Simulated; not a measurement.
# CH₈O₂Si₂: single points with varied inputs

How do the results and run time of CH₈O₂Si₂ respond when the settings are drawn wide?

Program: an electronic-structure code, Gaussian basis. Level of theory: the settings change from run to run. These are calculated values, not measurements.

### Step 1. The molecule

The structure was relaxed beforehand with PBE0-D4 in a triple-zeta def2 set.

SMILES `C[SiH](O)O[SiH3]`, 13 atoms, charge 0, spin multiplicity 1.

Atoms are counted from 1 here; the program's logs count them from 0.

Bond lengths: C1–Si2 1.853 Å, C1–H6 1.094 Å, C1–H7 1.092 Å, C1–H8 1.093 Å, Si2–O3 1.643 Å, Si2–O4 1.637 Å, Si2–H9 1.481 Å, O3–H10 0.958 Å, O4–Si5 1.635 Å, Si5–H11 1.486 Å, Si5–H12 1.484 Å, Si5–H13 1.487 Å. Angles: Si2–C1–H6 111.1°, Si2–C1–H7 110.9°, Si2–C1–H8 110.5°, H6–C1–H7 108.3°, H6–C1–H8 107.6°, H7–C1–H8 108.3°, C1–Si2–O3 112.4°, C1–Si2–O4 107.1°, C1–Si2–H9 112.9°, O3–Si2–O4 111.1°, O3–Si2–H9 104.1°, O4–Si2–H9 109.2°, Si2–O3–H10 118.3°, Si2–O4–Si5 143.4°, O4–Si5–H11 110.1°, O4–Si5–H12 108.3°, O4–Si5–H13 110.7°, H11–Si5–H12 109.2° and more.

### Step 2. revPBE0/def2-TZVP

This run has density fitting with def2-universal-jkfit.

in.yaml reads:

```yaml
crystal:
  periodic: [false, false, false]
  atoms:
    - {symbol: C, position_ang: [-1.327388, 1.338608, 1.039272]}
    - {symbol: Si, position_ang: [0.267683, 0.496226, 0.615747]}
    - {symbol: O, position_ang: [1.353429, 1.521902, -0.068826]}
    - {symbol: O, position_ang: [-0.093518, -0.741411, -0.393776]}
    - {symbol: Si, position_ang: [0.551843, -2.008712, -1.201132]}
    - {symbol: H, position_ang: [-1.822096, 1.718273, 0.140930]}
    - {symbol: H, position_ang: [-1.156639, 2.177714, 1.717682]}
    - {symbol: H, position_ang: [-2.013015, 0.639596, 1.524679]}
    - {symbol: H, position_ang: [0.972570, -0.035212, 1.805340]}
    - {symbol: H, position_ang: [1.067345, 2.057529, -0.809750]}
    - {symbol: H, position_ang: [1.095077, -1.558719, -2.509122]}
    - {symbol: H, position_ang: [-0.520155, -3.007501, -1.436018]}
    - {symbol: H, position_ang: [1.645263, -2.633092, -0.410225]}
basis:
  gaussian: {orbitals: def2-TZVP, fitting: {mean_field: def2-universal-jkfit}}
hamiltonian: {xc: {name: revPBE0}}
```

Started as:

```sh
$ dft run in.yaml --threads 4 --pin off --events-out ev --progress --plain --max-ram 10444MiB
```

Standard output:

```text
Functional definition: revPBE0
  name "revPBE0"
  cite "Zhang & Yang, Phys. Rev. Lett. 80, 890 (1998) doi:10.1103/PhysRevLett.80.890"
  cite "Adamo & Barone, J. Chem. Phys. 110, 6158 (1999) doi:10.1063/1.478522"
  cite "Perdew, Burke & Ernzerhof, Phys. Rev. Lett. 77, 3865 (1996) doi:10.1103/PhysRevLett.77.3865"
  parameter a = 0.25
  parameter kappa = 1.245
  parameter beta = 0.06672455060314922
  exchange = (1 - a)*pbe_x(kappa = kappa, mu = beta*pi^2/3) + a*exact_x
  correlation = pbe_c(beta = beta)
629 factors; integrals over basis functions are off by at most 8.8e-1 eV
mean field evaluation 1: about -21006.7383 eV, gradient 8.1e1 eV
mean field evaluation 2: about -20995.2586 eV, gradient 1.1e2 eV
mean field evaluation 4: about -21017.9600 eV, gradient 4.9e0 eV
mean field evaluation 8: about -21018.0040 eV, gradient 1.0e-1 eV
mean field -21018.00398106 eV, -772.3973997892 hartree, gradient 3.0e-5 eV, S^2 0.000000; 0 other end points of the search recorded, 0 dependent functions left out
reference -21018.00402902 eV, -772.3974015516 hartree; 29, 29 occupied and 186, 186 virtual orbitals, 629 factors
Total energy: -21018.00402902 eV, -772.3974015516 hartree
```

Wall time 2.3 s (4 threads of Arm Neoverse V1, shared host); peak memory 0.34 GiB.

### Step 3. B97M-V/def2-TZVP

This run has charge +1, multiplicity 2, atoms shaken by 0.08 Å.

in.yaml reads:

```yaml
crystal:
  periodic: [false, false, false]
  atoms:
    - {symbol: C, position_ang: [-1.386456, 1.225785, 1.149112]}
    - {symbol: Si, position_ang: [0.289028, 0.538638, 0.668198]}
    - {symbol: O, position_ang: [1.398199, 1.594923, -0.052173]}
    - {symbol: O, position_ang: [-0.147448, -0.717778, -0.442875]}
    - {symbol: Si, position_ang: [0.591750, -2.065526, -1.234971]}
    - {symbol: H, position_ang: [-1.810953, 1.732661, 0.176247]}
    - {symbol: H, position_ang: [-1.087601, 2.296254, 1.686910]}
    - {symbol: H, position_ang: [-2.030865, 0.602773, 1.470875]}
    - {symbol: H, position_ang: [0.841207, 0.044075, 1.781536]}
    - {symbol: H, position_ang: [1.063237, 2.153552, -0.667488]}
    - {symbol: H, position_ang: [0.991425, -1.591848, -2.446833]}
    - {symbol: H, position_ang: [-0.515191, -3.056183, -1.506008]}
    - {symbol: H, position_ang: [1.487107, -2.470870, -0.362912]}
basis:
  gaussian: {orbitals: def2-TZVP}
total_charge: 1
magnetization: {spin_polarized: true, initial_magnetization: 1}
hamiltonian: {xc: {name: B97M-V}}
```

Launched as before.

Standard output, cut to the lines that bear on the results:

```text
Functional definition: B97M-V
  name "B97M-V"
  cite "Mardirossian & Head-Gordon, J. Chem. Phys. 142, 074111 (2015) doi:10.1063/1.4907719"
  cite "Becke, J. Chem. Phys. 107, 8554 (1997) doi:10.1063/1.475007"
  cite "Vydrov & Van Voorhis, J. Chem. Phys. 133, 244103 (2010) doi:10.1063/1.3521275"
  # Of w^i u^j: cxij and so on, Table III.
[...]
  gx(w, u) = cx00 + cx01*u + cx02*u^2 + (cx10 + cx11*u)*w
  gss(w, u) = css00 + css02*u^2 + css10*w + (css32*w^3 + css42*w^4)*u^2
  gos(w, u) = cos00 + cos01*u + cos03*u^3 + cos10*w + cos32*w^3*u^2
[...]
      + integral(e_c_pw_mod_opposite_spin*gos(b97_w_opposite, b97_u_opposite)) + vv10(b, c)
1338 factors; their error is unknown
[...]
mean field -21006.14142242 eV, -771.9614587998 hartree, gradient 2.0e-5 eV, S^2 0.754118; 8 other end points of the search recorded, 0 dependent functions left out
reference -21006.14149611 eV, -771.9614615080 hartree; 29, 28 occupied and 186, 187 virtual orbitals, 1338 factors
Total energy: -21006.14149611 eV, -771.9614615080 hartree
```

Wall time 48 s (4 threads of Arm Neoverse V1, shared host); peak memory 0.87 GiB.

⟨S²⟩ 0.754.

### Step 4. LC-wPBE/6-31G

This run has finite nuclei, the search for lower states set to off.

in.yaml reads:

```yaml
crystal:
  periodic: [false, false, false]
  atoms:
    - {symbol: C, position_ang: [-1.327388, 1.338608, 1.039272]}
    - {symbol: Si, position_ang: [0.267683, 0.496226, 0.615747]}
    - {symbol: O, position_ang: [1.353429, 1.521902, -0.068826]}
    - {symbol: O, position_ang: [-0.093518, -0.741411, -0.393776]}
    - {symbol: Si, position_ang: [0.551843, -2.008712, -1.201132]}
    - {symbol: H, position_ang: [-1.822096, 1.718273, 0.140930]}
    - {symbol: H, position_ang: [-1.156639, 2.177714, 1.717682]}
    - {symbol: H, position_ang: [-2.013015, 0.639596, 1.524679]}
    - {symbol: H, position_ang: [0.972570, -0.035212, 1.805340]}
    - {symbol: H, position_ang: [1.067345, 2.057529, -0.809750]}
    - {symbol: H, position_ang: [1.095077, -1.558719, -2.509122]}
    - {symbol: H, position_ang: [-0.520155, -3.007501, -1.436018]}
    - {symbol: H, position_ang: [1.645263, -2.633092, -0.410225]}
basis:
  gaussian: {orbitals: 6-31G, nuclear_model: gaussian}
hamiltonian: {xc: {name: LC-wPBE}}
scf: {lower_state_search: off}
output: {forces: true}
```

The command is unchanged.

Standard output, cut to the lines that bear on the results:

```text
Functional definition: LC-wPBE
  name "LC-wPBE"
  cite "Vydrov & Scuseria, J. Chem. Phys. 125, 234109 (2006) doi:10.1063/1.2409292"
  cite "Heyd & Scuseria, J. Chem. Phys. 120, 7274 (2004) doi:10.1063/1.1668634"
  cite "Ernzerhof & Perdew, J. Chem. Phys. 109, 3313 (1998) doi:10.1063/1.476928"
  cite "Perdew, Burke & Ernzerhof, Phys. Rev. Lett. 77, 3865 (1996) doi:10.1103/PhysRevLett.77.3865"
  parent pbe
[...]
813 factors; integrals over basis functions are off by at most 2.5e-4 eV
412 factors; integrals over basis functions are off by at most 1.3e-5 eV
[...]
mean field -21006.60532826 eV, -771.9785070250 hartree, gradient 4.0e-6 eV, S^2 0.000000; 0 other end points of the search recorded, 0 dependent functions left out
[...]
reference -21006.60532826 eV, -771.9785070252 hartree; 29, 29 occupied and 40, 40 virtual orbitals, 813 factors
[...]
Atom 5 at    -1.822096     1.718273     0.140930 Å, force    -0.030494    -0.014697     0.020841 eV/Å
Atom 6 at    -1.156639     2.177714     1.717682 Å, force    -0.027694     0.014168     0.007046 eV/Å
Atom 7 at    -2.013015     0.639596     1.524679 Å, force     0.031783    -0.003534    -0.037443 eV/Å
Atom 8 at     0.972570    -0.035212     1.805340 Å, force     0.119264    -0.093239     0.161488 eV/Å
Atom 9 at     1.067345     2.057529    -0.809750 Å, force     0.360079     0.553594    -0.467686 eV/Å
Atom 10 at     1.095077    -1.558719    -2.509122 Å, force     0.113382     0.035539    -0.209184 eV/Å
Atom 11 at    -0.520155    -3.007501    -1.436018 Å, force    -0.103010    -0.186870    -0.057876 eV/Å
Atom 12 at     1.645263    -2.633092    -0.410225 Å, force     0.196151    -0.105375     0.129526 eV/Å
Dipole moment:    -0.256260     0.088496    -0.149417 e Å
Checks for a lower state left out: stability, starts, cluster_reference, orbital_swaps, neighbouring_geometries, increment
```

Wall time 1.1 s (4 threads of Arm Neoverse V1, shared host).

Largest force 2.699 eV/Å, dipole 1.49 D.

### Step 5. wB97X/def2-mTZVP

Options: density fitting with def2-universal-jkfit, high accuracy.

in.yaml: that of step 4 with these lines changed.

```diff
@@ -17,5 +17,5 @@
 basis:
-  gaussian: {orbitals: 6-31G, nuclear_model: gaussian}
-hamiltonian: {xc: {name: LC-wPBE}}
-scf: {lower_state_search: off}
+  gaussian: {orbitals: def2-mTZVP, fitting: {mean_field: def2-universal-jkfit}}
+hamiltonian: {xc: {name: wB97X}}
+accuracy: high
 output: {forces: true}
```

The command is unchanged.

Standard output, cut to the lines that bear on the results:

```text
Functional definition: wB97X
  name "wB97X"
  cite "Chai & Head-Gordon, J. Chem. Phys. 128, 084106 (2008) doi:10.1063/1.2834918"
  cite "Becke, J. Chem. Phys. 107, 8554 (1997) doi:10.1063/1.475007"
[...]
  # The coefficients of nought are those of the uniform gas.
[...]
      + exact_x_lr(omega)
[...]
      + integral(e_c_pw_opposite_spin*poly(b97_u_opposite, 1, cos1, cos2, cos3, cos4))
629 factors; integrals over basis functions are off by at most 8.8e-1 eV
629 factors; integrals over basis functions are off by at most 1.1e-5 eV
[...]
mean field -21021.07712549 eV, -772.5103357639 hartree, gradient 2.6e-8 eV, S^2 0.000000; 0 other end points of the search recorded, 0 dependent functions left out
[...]
reference -21021.07712120 eV, -772.5103356062 hartree; 29, 29 occupied and 106, 106 virtual orbitals, 629 factors
Total energy: -21021.07712120 eV, -772.5103356062 hartree
[...]
Atom 3 at    -0.093518    -0.741411    -0.393776 Å, force    -0.196221     0.000012    -0.042830 eV/Å
Atom 4 at     0.551843    -2.008712    -1.201132 Å, force     0.120113    -0.275667    -0.187831 eV/Å
Atom 5 at    -1.822096     1.718273     0.140930 Å, force    -0.016913     0.000588     0.052088 eV/Å
Atom 6 at    -1.156639     2.177714     1.717682 Å, force    -0.053394    -0.015894    -0.022235 eV/Å
Atom 7 at    -2.013015     0.639596     1.524679 Å, force    -0.005854     0.059956    -0.015670 eV/Å
Atom 8 at     0.972570    -0.035212     1.805340 Å, force    -0.015204     0.013807    -0.031778 eV/Å
Atom 9 at     1.067345     2.057529    -0.809750 Å, force    -0.021987     0.091634    -0.114309 eV/Å
Atom 10 at     1.095077    -1.558719    -2.509122 Å, force    -0.020579    -0.035743     0.062002 eV/Å
Atom 11 at    -0.520155    -3.007501    -1.436018 Å, force     0.068742     0.043393     0.005023 eV/Å
Atom 12 at     1.645263    -2.633092    -0.410225 Å, force    -0.045072     0.026193    -0.036456 eV/Å
Dipole moment:    -0.226903     0.163988    -0.120827 e Å
```

Wall time 15 s (4 threads of Arm Neoverse V1, shared host); peak memory 0.63 GiB.

Largest force 0.367 eV/Å, dipole 1.46 D.

### Step 6. revPBE/aug-pcseg-2

This run has charge -1, multiplicity 2.

in.yaml: that of step 5 with these lines changed.

```diff
@@ -17,5 +17,5 @@
 basis:
-  gaussian: {orbitals: def2-mTZVP, fitting: {mean_field: def2-universal-jkfit}}
-hamiltonian: {xc: {name: wB97X}}
-accuracy: high
-output: {forces: true}
+  gaussian: {orbitals: aug-pcseg-2}
+total_charge: -1
+magnetization: {spin_polarized: true, initial_magnetization: 1}
+hamiltonian: {xc: {name: revPBE}}
```

Same command.

Standard output, cut to the lines that bear on the results:

```text
Functional definition: revPBE
  name "revPBE"
  cite "Zhang & Yang, Phys. Rev. Lett. 80, 890 (1998) doi:10.1103/PhysRevLett.80.890"
  cite "Perdew, Burke & Ernzerhof, Phys. Rev. Lett. 77, 3865 (1996) doi:10.1103/PhysRevLett.77.3865"
[...]
1754 factors; their error is unknown
[...]
mean field -21018.56360064 eV, -772.4179654295 hartree, gradient 8.0e-6 eV, S^2 0.750055; 10 other end points of the search recorded, 0 dependent functions left out
reference -21018.56365468 eV, -772.4179674154 hartree; 30, 29 occupied and 392, 393 virtual orbitals, 1754 factors
Total energy: -21018.56365468 eV, -772.4179674154 hartree
```

It took 2.3 min on 4 threads of Arm Neoverse V1, shared host; peak memory 2.8 GiB.

⟨S²⟩ 0.750.

(Part 1 of 2 ends here.)
